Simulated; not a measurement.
**C2H5IO: trial inputs and their diagnosis**

4 inputs were typed for C2H5IO. Each is run as it stands; the log then has to tell whether the result can be used.

Program: an electronic-structure code, Gaussian basis. Level of theory: the settings change from run to run. These are calculated values, not measurements.

## 1. The geometry

An earlier PBE0-D4/def2-TZVP relaxation fixed the geometry. I takes a core potential in def2 sets; no spin-orbit term is included.

SMILES `COCI`, 9 atoms, charge 0, spin multiplicity 1.

Atoms are counted from 1 here; the program's logs count them from 0.

Bond lengths: C1–O2 1.411 Å, C1–H5 1.096 Å, C1–H6 1.088 Å, C1–H7 1.095 Å, O2–C3 1.354 Å, C3–I4 2.211 Å, C3–H8 1.085 Å, C3–H9 1.092 Å. Angles: O2–C1–H5 110.9°, O2–C1–H6 106.9°, O2–C1–H7 110.4°, H5–C1–H6 109.7°, H5–C1–H7 109.2°, H6–C1–H7 109.8°, C1–O2–C3 114.8°, O2–C3–I4 113.9°, O2–C3–H8 109.4°, O2–C3–H9 114.0°, I4–C3–H8 103.6°, I4–C3–H9 102.8°, H8–C3–H9 112.6°.

## 2. Try 1

in.yaml reads:

```yaml
crystal:
  periodic: [false, false, false]
  atoms:
    - {symbol: C, position_ang: [0.430707, 0.548448, -0.996607]}
    - {symbol: O, position_ang: [0.547365, 0.531096, 0.409431]}
    - {symbol: C, position_ang: [-0.082316, -0.501988, 1.017891]}
    - {symbol: I, position_ang: [-2.286272, -0.331419, 1.017997]}
    - {symbol: H, position_ang: [0.775074, -0.398219, -1.429139]}
    - {symbol: H, position_ang: [1.054927, 1.363971, -1.356477]}
    - {symbol: H, position_ang: [-0.610036, 0.720773, -1.291179]}
    - {symbol: H, position_ang: [0.173246, -0.510086, 2.072492]}
    - {symbol: H, position_ang: [0.085705, -1.468876, 0.538491]}
basis:
  gaussian: {orbitals: def2-mTZVPP, fitting: {mean_field: cc-pVTZ-jkfit}, point_charges: [{charge: -1.00, position_ang: [4.343, 0.458, -0.716]}]}
hamiltonian: {xc: {name: PBE0-DH}}
scf: {lower_state_search: light}
output: {forces: true}
```

Run with:

```console
dft run in.yaml --threads 4 --pin off --events-out ev --progress --plain --max-ram 10444MiB
```

Log:

```text
Functional definition: PBE0-DH
  name "PBE0-DH"
  cite "Brémond & Adamo, J. Chem. Phys. 135, 024106 (2011) doi:10.1063/1.3604569"
  cite "Perdew, Burke & Ernzerhof, Phys. Rev. Lett. 77, 3865 (1996) doi:10.1103/PhysRevLett.77.3865"
  parameter a = 1/2
  parameter c = 1/8
  exchange = (1 - a)*pbe_x + a*exact_x
  correlation = (1 - c)*pbe_c + c*(mp2_os + mp2_ss)
Error: <dir> the basis set cc-pVTZ-JKFIT has no functions for I
```

Run time: 0.1 s. Hardware: 4 threads of Arm Neoverse V1, shared host.

Diagnosis: The program refused the input. The fitting set named has no entry for an element of this molecule. Cure: take def2-universal-jkfit, or leave the fitting key out.

## 3. Try 2

in.yaml reads:

```yaml
crystal:
  periodic: [false, false, false]
  atoms:
    - {symbol: C, position_ang: [0.265891, 0.370275, -0.590410]}
    - {symbol: O, position_ang: [0.456359, 0.354549, 0.293137]}
    - {symbol: C, position_ang: [-0.048843, -0.338642, 0.637516]}
    - {symbol: I, position_ang: [-1.636400, -0.164611, 0.770929]}
    - {symbol: H, position_ang: [0.410497, -0.291449, -0.862934]}
    - {symbol: H, position_ang: [0.790311, 0.835562, -1.025042]}
    - {symbol: H, position_ang: [-0.445658, 0.405418, -0.672965]}
    - {symbol: H, position_ang: [0.136843, -0.395660, 1.595346]}
    - {symbol: H, position_ang: [0.157090, -1.094614, 0.404747]}
basis:
  gaussian: {orbitals: def2-SVPD}
hamiltonian: {xc: {name: B3LYP}, dispersion: d4}
scf: {lower_state_search: light}
output: {forces: true}
```

Same command.

Log, shortened:

```text
Functional definition: B3LYP
  name "B3LYP"
  cite "Stephens, Devlin, Chabalowski & Frisch, J. Phys. Chem. 98, 11623 (1994) doi:10.1021/j100096a001"
  cite "Becke, Phys. Rev. A 38, 3098 (1988) doi:10.1103/PhysRevA.38.3098"
  cite "Lee, Yang & Parr, Phys. Rev. B 37, 785 (1988) doi:10.1103/PhysRevB.37.785"
  cite "Vosko, Wilk & Nusair, Can. J. Phys. 58, 1200 (1980) doi:10.1139/p80-159"
[...]
1462 factors; integrals over basis functions are off by at most 3.5e-4 eV
[...]
mean field -12247.86272495 eV, -450.1006532422 hartree, gradient 1.2e-5 eV, S^2 0.000000; 0 other end points of the search recorded, 0 dependent functions left out
[...]
reference -12247.86298285 eV, -450.1006627200 hartree; 25, 25 occupied and 113, 113 virtual orbitals, 1462 factors
Total energy: -12248.20689477 eV, -450.1133012500 hartree
Atom 0 at     0.265891     0.370275    -0.590410 Å, force     7.335623    26.834435   -72.011307 eV/Å
Atom 1 at     0.456359     0.354549     0.293137 Å, force    66.007993    60.065810    65.160729 eV/Å
Atom 2 at    -0.048843    -0.338642     0.637516 Å, force   -22.381772   -46.799633    45.679949 eV/Å
Atom 3 at    -1.636400    -0.164611     0.770929 Å, force   -35.544270     1.670154     4.354923 eV/Å
Atom 4 at     0.410497    -0.291449    -0.862934 Å, force     7.377621   -35.685775   -19.069015 eV/Å
Atom 5 at     0.790311     0.835562    -1.025042 Å, force    11.423644    13.159279   -13.312869 eV/Å
Atom 6 at    -0.445658     0.405418    -0.672965 Å, force   -41.114652     4.923218   -11.104262 eV/Å
Atom 7 at     0.136843    -0.395660     1.595346 Å, force     1.684584    -2.237876     7.022372 eV/Å
Atom 8 at     0.157090    -1.094614     0.404747 Å, force     5.211228   -21.929610    -6.720519 eV/Å
Dipole moment:     0.556338    -0.012695    -0.115826 e Å
```

Run time: 2.7 s. Hardware: 4 threads of Arm Neoverse V1, shared host.

**Diagnosis.** It ended without an error, which proves nothing about the input. The geometry is squeezed to about two thirds of its size. The shortest distance is 0.72 Å (C1–H7), against 1.09 Å in the relaxed molecule. Its coordinates are also moved off the relaxed structure. Its energy is no property of the relaxed molecule. Fix: use the relaxed coordinates.

## 4. Try 3

in.yaml reads:

```yaml
crystal:
  periodic: [false, false, false]
  atoms:
    - {symbol: C, position_ang: [0.813918, 1.036418, -1.883314]}
    - {symbol: O, position_ang: [1.034370, 1.003626, 0.773712]}
    - {symbol: C, position_ang: [-0.155555, -0.948620, 1.923537]}
    - {symbol: I, position_ang: [-4.320429, -0.626291, 1.923737]}
    - {symbol: H, position_ang: [1.464678, -0.752525, -2.700682]}
    - {symbol: H, position_ang: [1.993524, 2.577532, -2.563371]}
    - {symbol: H, position_ang: [-1.152802, 1.362064, -2.439976]}
    - {symbol: H, position_ang: [0.327387, -0.963923, 3.916443]}
    - {symbol: H, position_ang: [0.161959, -2.775774, 1.017601]}
basis:
  gaussian: {orbitals: def2-SVP}
hamiltonian: {xc: {name: wB97X}}
output: {forces: true}
```

The command is unchanged.

Log, shortened:

```text
Functional definition: wB97X
  name "wB97X"
  cite "Chai & Head-Gordon, J. Chem. Phys. 128, 084106 (2008) doi:10.1063/1.2834918"
  cite "Becke, J. Chem. Phys. 107, 8554 (1997) doi:10.1063/1.475007"
[...]
  # The coefficients of nought are those of the uniform gas.
[...]
      + exact_x_lr(omega)
[...]
      + integral(e_c_pw_opposite_spin*poly(b97_u_opposite, 1, cos1, cos2, cos3, cos4))
1014 factors; integrals over basis functions are off by at most 7.0e-4 eV
247 factors; integrals over basis functions are off by at most 2.1e-5 eV
[...]
mean field -12264.90342639 eV, -450.7268874696 hartree, gradient 1.4e-5 eV, S^2 0.000000; 6 other end points of the search recorded, 0 dependent functions left out
[...]
reference -12264.90338535 eV, -450.7268859616 hartree; 25, 25 occupied and 68, 68 virtual orbitals, 1014 factors
Total energy: -12264.90338535 eV, -450.7268859616 hartree
Atom 0 at     0.813918     1.036418    -1.883314 Å, force    -0.132714     0.053586    -1.374963 eV/Å
Atom 1 at     1.034370     1.003626     0.773712 Å, force    -1.387551    -1.911251    -1.351901 eV/Å
Atom 2 at    -0.155555    -0.948620     1.923537 Å, force     1.601029    -0.914052     0.495127 eV/Å
Atom 3 at    -4.320429    -0.626291     1.923737 Å, force     0.916939    -0.043928    -0.025647 eV/Å
Atom 4 at     1.464678    -0.752525    -2.700682 Å, force    -1.120198     3.131392     1.588939 eV/Å
Atom 5 at     1.993524     2.577532    -2.563371 Å, force    -2.097163    -2.769542     1.391038 eV/Å
Atom 6 at    -1.152802     1.362064    -2.439976 Å, force     3.473220    -0.577062     1.148426 eV/Å
Atom 7 at     0.327387    -0.963923     3.916443 Å, force    -0.777791    -0.028327    -3.467087 eV/Å
Atom 8 at     0.161959    -2.775774     1.017601 Å, force    -0.475772     3.059184     1.596068 eV/Å
Dipole moment:     0.813683    -0.111222    -0.837670 e Å
```

Wall time 4.6 s (4 threads of Arm Neoverse V1, shared host).

What is wrong: It ended without an error, which proves nothing about the input. The coordinates are in bohr but typed as ångström. The shortest distance is 2.05 Å (C3–H8), against 1.09 Å in the relaxed molecule. Its energy is no property of the relaxed molecule. To mend it, multiply the coordinates by 0.529177, or take them from the file in ångström.

## 5. Try 4

in.yaml reads:

```yaml
crystal:
  periodic: [false, false, false]
  atoms:
    - {symbol: C, position_ang: [0.455501, 0.517423, -0.951604]}
    - {symbol: O, position_ang: [0.453516, 0.422407, 0.290435]}
    - {symbol: C, position_ang: [-0.180553, -0.404180, 0.996356]}
    - {symbol: I, position_ang: [-2.389532, -0.387180, 0.939301]}
    - {symbol: H, position_ang: [0.824022, -0.423266, -1.283349]}
    - {symbol: H, position_ang: [1.001096, 1.465754, -1.500781]}
    - {symbol: H, position_ang: [-0.515910, 0.697627, -1.276635]}
    - {symbol: H, position_ang: [0.179396, -0.572056, 2.078362]}
    - {symbol: H, position_ang: [0.196544, -1.723384, 0.454528]}
basis:
  gaussian: {orbitals: def2-SVPD, final_grid: {core_spheres: 8, valence_spheres: 7, degree: 23}}
hamiltonian: {xc: {name: revPBE0}, dispersion: d3bjatm}
relax: {f_tol: 0.0001, max_steps: 1}
```

The command is unchanged.

Log:

```text
Functional definition: revPBE0
  name "revPBE0"
  cite "Zhang & Yang, Phys. Rev. Lett. 80, 890 (1998) doi:10.1103/PhysRevLett.80.890"
  cite "Adamo & Barone, J. Chem. Phys. 110, 6158 (1999) doi:10.1063/1.478522"
  cite "Perdew, Burke & Ernzerhof, Phys. Rev. Lett. 77, 3865 (1996) doi:10.1103/PhysRevLett.77.3865"
  parameter a = 0.25
  parameter kappa = 1.245
  parameter beta = 0.06672455060314922
  exchange = (1 - a)*pbe_x(kappa = kappa, mu = beta*pi^2/3) + a*exact_x
  correlation = pbe_c(beta = beta)
1606 factors; integrals over basis functions are off by at most 3.9e-4 eV
mean field evaluation 1: about -12292.9331 eV, gradient 4.3e1 eV
mean field evaluation 2: about -12285.6724 eV, gradient 7.1e1 eV
mean field evaluation 4: about -12296.8911 eV, gradient 2.5e0 eV
mean field evaluation 8: about -12296.9260 eV, gradient 1.4e-1 eV
mean field evaluation 16: about -12296.9260 eV, gradient 2.2e-5 eV
mean field -12296.92601953 eV, -451.9036960617 hartree, gradient 2.2e-5 eV, S^2 0.000000; 0 other end points of the search recorded, 0 dependent functions left out
the calculation of the forces begins
reference -12296.92607283 eV, -451.9036980205 hartree; 25, 25 occupied and 113, 113 virtual orbitals, 1606 factors
relax step   1: F+E_penalty+E_count = -12297.35192465 eV  Δ(F+E_penalty+E_count) = +0.000e0 eV  max|allowed force component| = 7.972e0 eV/Å  Δτ_max = 0.0000 Å  (27 SCF iters, accepted)
Error: geometry relaxation did not converge after 1 steps: max|allowed force component| = 7.97e0 eV/Å (threshold 1.0e-4). Raise `relax.max_steps` over both its present limit and 1, loosen `relax.f_tol`, or start from a geometry closer to equilibrium. Where this run's directory can be resumed (`checkpoint.write`), a resume goes on for up to `relax.max_steps` more
```

Run time: 2.8 s. Hardware: 4 threads of Arm Neoverse V1, shared host.

What is wrong: The run did not converge. The relaxation is allowed too few steps for its threshold. The start was also shaken off the relaxed geometry, so there is far to go. Cure: raise relax.max_steps.

## 6. How the tries ended

| try | level | ended | cause | time |
| --- | --- | --- | --- | --- |
| 1 | PBE0-DH/def2-mTZVPP | refused | the fitting set named has no entry for an element of this molecule | 0.1 s |
| 2 | B3LYP/def2-SVPD | converged | the geometry is squeezed to about two thirds of its size | 2.7 s |
| 3 | wB97X/def2-SVP | converged | the coordinates are in bohr but typed as ångström | 4.6 s |
| 4 | revPBE0/def2-SVPD | not converged | the relaxation is allowed too few steps for its threshold | 2.8 s |

In words: 1 refused, 2 converged, 1 not converged. A refusal costs no computing time. The dangerous case is the input that converges on a wrong geometry, charge, spin, basis or grid: often only a look at the input shows it.
